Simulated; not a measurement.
# Sn: vibrations against volume

Aim: for Sn, derive Grüneisen parameters.

Computed with an electronic-structure code (DFT LDA, scalar-relativistic, plane waves, PAW, unless a step's input says otherwise).

1 further run of the same task is left out (set aside as unsound or not needed).

## (1) The system as given

It takes space group I4/mmm (No. 139, tetragonal). The conventional cell has a = 3.263 Å, b = 3.263 Å, c = 4.858 Å, α = 90.00°, β = 90.00°, γ = 90.00°. Sn (site symmetry 4/mmm) is surrounded by 12 Sn at 3.26 to 3.35 Å.

As a file:

```cif
data_structure
_symmetry_space_group_name_H-M 'I4/mmm'
_symmetry_Int_Tables_number 139
_cell_length_a 3.2627
_cell_length_b 3.2627
_cell_length_c 4.8580
_cell_angle_alpha 90.000
_cell_angle_beta 90.000
_cell_angle_gamma 90.000
_cell_volume 51.71
loop_
_atom_site_label
_atom_site_type_symbol
_atom_site_symmetry_multiplicity
_atom_site_Wyckoff_symbol
_atom_site_fract_x
_atom_site_fract_y
_atom_site_fract_z
_atom_site_occupancy
Sn1 Sn 2 a 0.00000 0.00000 0.00000 1
```

It is the result of an earlier relaxation at this level (volume 25.86 Å³/atom; gap on the mesh: none (metal)).

## (2) Phonons at rest

Contents of input.yaml:

```yaml
crystal:
  lattice:
    - [-1.6313453141, 1.6313453141, 2.4290088724]
    - [1.6313453141, -1.6313453141, 2.4290088724]
    - [1.6313453141, 1.6313453141, -2.4290088724]
  atoms:
    - { symbol: Sn, position: [0.0, 0.0, 0.0] }
basis:
  ecutwfc: 420
kpoints:
  mp_grid: { grid: [20, 20, 20] }
hamiltonian:
  xc: lda
scf:
  occupations: { method: fermi_dirac, width: 0.15 }
output:
  eigenvalues: true
phonons:
  method: dfpt
  eigenvectors: true
  qmesh: [2, 2, 2]
  temperatures: { t_max: 1000, t_step: 100 }
  qpath:
    path:
      - [[0.0, 0.0, 0.0], [0.0, 0.0, 0.5], [0.25, 0.25, 0.25], [0.0, 0.5, 0.0], [0.0, 0.0, 0.0], [0.5, 0.5, -0.5], [0.36276481, 0.63723519, -0.36276481]]
      - [[-0.36276481, 0.36276481, 0.36276481], [0.0, 0.0, 0.0]]
      - [[0.0, 0.0, 0.5], [-0.22552963, 0.22552963, 0.5]]
      - [[0.5, 0.5, -0.22552963], [0.5, 0.5, -0.5]]
    npoints: 8
```

Started as:

```console
$ dft run input.yaml --threads 1 --pin off --max-ram 3072MiB --backend cpu --events-out ev --progress --plain --runs-dir out
```

The log of the run, cut to the lines that bear on the results:

```text
Warning: RAYON_NUM_THREADS=1 ignored (pool sized by the plan → 1); use --threads N
[...]
Pseudopotentials: kind: paw
Pseudopotential: Sn, paw, valence charge 14, recommended cutoff 420 eV (normal), Sn.paw
Functional definition: SPW92
[...]
Crystal: 1 atoms, lattice volume = 25.857 Å³
Basis set: ecut = 420 eV, 533 PW (Γ), exchange–correlation on 48×48×48 points (8 copies of the dense FFT grid, shifted against one another)
Bands: 11, of which v1, the nominal top of the filled ones, is band 7 counted from 1 (6 counted from 0)
Symmetry: 16 space group operations
k-points: 641 of 8000
[...]
SCF iter   1: F=—  HF=-5879.511078 eV  |F-HF|=—  |Δ(HF+E_count)|=         —  Δρ=7.09e-3  dr2=5.94e-3  ethr=1.77e-3  ⟨swp⟩=5.0  Hψ=41690  notcnv=0
[...]
SCF iter   8: F=-5879.507945 eV  HF=-5879.507945 eV  |F-HF|=9.09e-13  |Δ(HF+E_count)|=  3.09e-11  Δρ=3.57e-8  dr2=3.43e-13  ethr=1.00e-12  ⟨swp⟩=5.6  Hψ=26518  notcnv=0
the search or the solves at the SCF's close seem to have found levels that the self-consistency loop had missed (the run counts 1). By its estimate they hold under 1e-12 electrons; where the run keeps them, the occupations were computed again with them
[...]
NSCF: frozen V_eff on 641 k-points
WARN: eigensolver did not converge in 10 slots of this pass, the one above among them; of largest residual over every band (k=120): 1 band(s) unlocked (lowest unlocked band 10, counted from 0; max residual 7.41e-3 eV among the unlocked bands, 7.41e-3 eV over every band); of lowest [...]
NSCF: frozen V_eff on 1166 k-points
[...]
NSCF: frozen V_eff on 4224 k-points
[...]
Entropy (-TS):   -0.038493 eV (-38.493 meV/atom)
Fermi energy:    11.340865 eV
[...]
--- Band table (eV; the first three rows and the last of 641) ---
  k-point 0: bands = ["-10.1816", "-10.1382", "-10.1382", "-10.0822", "-10.0383", "-0.2196", "19.2975", "19.2975", "19.3629", "22.1348", "23.4107"]
[...]
--- Phonons (Γ-DFPT): 2 representative perturbations + reference (Σ response iterations 4) ---
  ASR residual: 2.230e-5 → 0.000e0 eV/Å²; symmetrization residual: 1.550e-12 eV/Å²
  ASR residual per site (eV/Å²): 2.23e-5
  Γ frequencies (cm⁻¹): 0.00 0.00 0.00
--- Phonons (arbitrary-q DFPT): 4 irreducible q on the 2×2×2 mesh ---
  q = [0.0000, 0.0000, 0.0000] (star 1, of the zone-centre solve; hermiticity 1.65e-8, symmetrization 6.75e-8): -0.00 -0.00 0.00
  q = [0.0000, 0.0000, -0.5000] (star 2, 2 solved perturbations in 3278 linear systems a pass and spin channel, the states on 2112 of 8000 k-point pairs; hermiticity 4.72e-9, symmetrization 2.73e-9): 27.51 35.38 93.01
  q = [0.0000, -0.5000, 0.0000] (star 4, 3 solved perturbations on 2112 of 8000 k-point pairs; hermiticity 6.63e-7, symmetrization 2.12e-9): 23.92 32.34 105.11
  q = [-0.5000, -0.5000, -0.5000] (star 1, 2 solved perturbations in 1807 linear systems a pass and spin channel, the states on 1166 of 8000 k-point pairs; hermiticity 6.03e-9, symmetrization 2.68e-9): -24.30 -24.30 91.60
  sum rule: each row above includes the acoustic sum rule's correction from the zone centre's row sums; it moved no ω² by more than (0.23 cm⁻¹)²
  mesh force constants: q→R imaginary residual 0.00e0; ASR residual 2.230e-5 → 0.000e0 eV/Å²; symmetrization residual 6.106e-16 eV/Å²
  interpolated dispersion: 76 rows × 3 modes
  density of states and harmonic sums: on the 24×24×28 q-mesh, interpolated from the force constants of a 2×2×2 supercell (no non-analytic term)
  largest difference from the sums on the solved wave vectors: F 1.25e-1 eV, S 1.68e-4 and C_V 4.32e-5 eV/K
[...]
```

It took 3.4 min on 1 thread of AMD EPYC 7R43 (Zen 3), shared host; peak memory 1.7 GiB.

Frequencies at the path's corners, from the force constants of the 2×2×2 mesh (cm⁻¹):

```
point  frequencies
    X     28 35 93
    P     28 70 70
    N    24 32 105
    M   24i 24i 92
    S     ≈0 68 81
   S0     ≈0 68 81
    R     40 67 76
    G     40 67 76
```

Phonon density of states in bins of 4 cm⁻¹:

bin centre (cm⁻¹), share of modes (%) and a bar:
```
      -24        0.1 
      -20        0.5 #
      -16        0.8 ##
      -12        1.0 ###
       -8        0.8 ##
       -4        0.6 ##
        0        0.6 ##
        4        0.7 ##
        8        1.0 ###
       12        1.8 ######
       16        2.9 ##########
       20        4.5 #################
       24        8.1 ##############################
       28        8.1 ##############################
       32        6.5 ########################
       36        4.9 ##################
       40        4.1 ###############
       44        4.0 ###############
       48        3.6 #############
       52        3.5 #############
       56        3.3 ############
       60        3.1 ###########
       64        2.8 ##########
       68        2.3 ########
       72        1.4 #####
       76        2.4 ########
       80        4.8 ##################
       84        6.3 #######################
       88        6.9 #########################
       92        4.5 ################
       96        2.3 ########
      100        1.4 #####
      104        0.5 #
```

With imaginary modes the harmonic sums leave part of the spectrum out, so they are not quoted.

## (3) The cell at 0.98 of its volume

Contents of input.yaml:

```yaml
crystal:
  lattice:
    - [-1.6203963579, 1.6203963579, 2.4127063082]
    - [1.6203963579, -1.6203963579, 2.4127063082]
    - [1.6203963579, 1.6203963579, -2.4127063082]
  atoms:
    - { symbol: Sn, position: [0.0, 0.0, 0.0] }
basis:
  ecutwfc: 420
kpoints:
  mp_grid: { grid: [20, 20, 20] }
hamiltonian:
  xc: lda
scf:
  occupations: { method: fermi_dirac, width: 0.15 }
output:
  forces: true
  stress: true
  eigenvalues: true
  write_density: true
  write_potential: true
  elf: true
  volumetric_format: npy
relax:
  adjacent_minimum: "off"
  f_tol: 0.001
  max_steps: 60
  cell: { stress_tol: 0.01, fix: [volume] }
```

Started as:

```console
$ dft run input.yaml --threads 1 --pin off --max-ram 3072MiB --backend cpu --events-out ev --progress --plain --runs-dir out
```

The log of the run, cut to the lines that bear on the results:

```text
Warning: RAYON_NUM_THREADS=1 ignored (pool sized by the plan → 1); use --threads N
[...]
[... 3 set-up lines as earlier in the session ...]
[...]
Crystal: 1 atoms, lattice volume = 25.340 Å³
Basis set: ecut = 420 eV, 517 PW (Γ)
Bands: 11, of which v1, the nominal top of the filled ones, is band 7 counted from 1 (6 counted from 0)
[... 1 set-up line as earlier in the session ...]
Space group: I4/mmm (ITA 139), of the structure as read, at distance tolerance 2.9e-5 Å
k-points: 641 of 8000
[...]
SCF iter   1: F=—  HF=-5879.509088 eV  |F-HF|=—  |Δ(HF+E_count)|=         —  Δρ=7.22e-3  dr2=5.99e-3  ethr=1.77e-3  ⟨swp⟩=5.0  Hψ=41691  notcnv=0
[...]
E sigma→0 (E₀):  -5879.486974 eV
Entropy (-TS):   -0.038019 eV (-38.019 meV/atom)
Fermi energy:    11.660011 eV
[...]
--- Forces (eV/Å), atoms counted from 1 ---
  atom   1  Sn    -0.00000000     0.00000000     0.00000000
[...]
--- Stress (GPa, compression-positive) ---
        1.232999      -0.000000      -0.000000
       -0.000000       1.232999       0.000000
       -0.000000       0.000000       1.244794
  P = ⅓ Tr σ = 1.2369 GPa (12.369 kbar)
--- Band table (eV; the first three rows and the last of 641) ---
  k-point 0: bands = ["-9.8816", "-9.8354", "-9.8354", "-9.7752", "-9.7288", "-0.0594", "19.7862", "19.7862", "19.8595", "22.4691", "23.8628"]
[...]
--- Relaxed structure (1 steps of the walk, 1 accepted, 1 SCFs on fresh bases) ---
  F+E_penalty+E_count = -5879.50598360 eV   max|allowed force component| = 0.000e0 eV/Å   (the final SCF, on the basis selected at the relaxed cell)
  cell:  # Å, volume = 25.3400 Å³
    - [-1.6203963579, 1.6203963579, 2.4127063082]
    - [1.6203963579, -1.6203963579, 2.4127063082]
    - [1.6203963579, 1.6203963579, -2.4127063082]
  atoms:
    - { symbol: Sn, position: [0.0, 0.0, 0.0] }
```

Wall time 18 s (1 thread of AMD EPYC 7R43 (Zen 3), shared host); peak memory 0.54 GiB.

Relaxation path:

| step | energy from step 1 (eV/cell) | largest force component (eV/Å) | pressure (GPa) | volume (Å³) |
| --- | --- | --- | --- | --- |
| 1 | 0.0000 | 0.0000 | 1.24 | 25.34 |
| 2 | 0.0000 | 0.0000 | 1.24 | 25.34 |

Step 1 is the start. Step 2 repeats the geometry before it on a plane-wave basis chosen anew for that cell, so its energy need not be comparable with the rows above.

Lengths and angles in the start's conventional setting:

|  | before | after | change |
| --- | --- | --- | --- |
| a (Å) | 3.241 | 3.241 | 0.0 % |
| b (Å) | 3.241 | 3.241 | 0.0 % |
| c (Å) | 4.825 | 4.825 | 0.0 % |
| volume (Å³/atom) | 25.34 | 25.34 | 0.0 % |
| shortest distance (Å) | 3.241 | 3.241 | 0.0 % |
| space group (0.01 Å) | I4/mmm | I4/mmm | same |

The run keeps the 16 symmetry operations of the start, so it could not have lowered the symmetry.

Axes a, b and c in the maps are those of this run's conventional cell (a, b, c = 3.241, 3.241, 4.825 Å).

Density in a lattice plane of the grid's cell (edges 3.24 and 4.83 Å, at 0.000 of the third edge), which holds Sn.

Ten even steps from ' ' (0.06 e/Å³) to '@' (16.50 e/Å³):
```
##**--..                  ..--**
--::..                      ..::
....                          ..
                                
                                
                                
                                
                                
                                
                                
                                
                                
                                
                                
                                
                                
....                          ..
--::..                      ..::
##**--..                  ..--**
@@%%==..                  ..==%%
```
Columns run along the first of these edges and rows up along the second, over one cell in 16 and 20 even steps from the bottom left corner. Atoms in the plane (fractional): Sn at (0.00, 0.00).

ELF in the same plane.

Ten even steps from ' ' (0.00) to '@' (0.36):
```
    ..++@@@@@@@@@@@@@@@@@@++..  
::::++%%@@@@@@@@%%@@@@@@@@%%++::
####%%@@@@@@@@%%##%%@@@@@@@@%%##
@@@@@@@@@@@@%%##**##%%@@@@@@@@@@
@@@@@@@@@@%%##******##%%@@@@@@@@
%%%%%%####**************####%%%%
++++++++****##########****++++++
----====++**##%%%%%%##**++====--
::::--==**##%%%%@@%%%%##**==--::
::::--==**##%%@@@@@@%%##**==--::
::::--==**##%%%%@@%%%%##**==--::
----====++**##%%%%%%##**++====--
++++++++****##########****++++++
%%%%%%####**************####%%%%
@@@@@@@@@@%%##******##%%@@@@@@@@
@@@@@@@@@@@@%%##**##%%@@@@@@@@@@
####%%@@@@@@@@%%##%%@@@@@@@@%%##
::::++%%@@@@@@@@%%@@@@@@@@%%++::
    ..++@@@@@@@@@@@@@@@@@@++..  
      ==%%@@@@@@@@@@@@@@%%==    
```
Columns run along the first of these edges and rows up along the second, over one cell in 16 and 20 even steps from the bottom left corner. Atoms in the plane (fractional): Sn at (0.00, 0.00).

Both are smooth fields of the valence electrons: close to the nuclei they are not physical.

(Continued in part 2 of 2.)
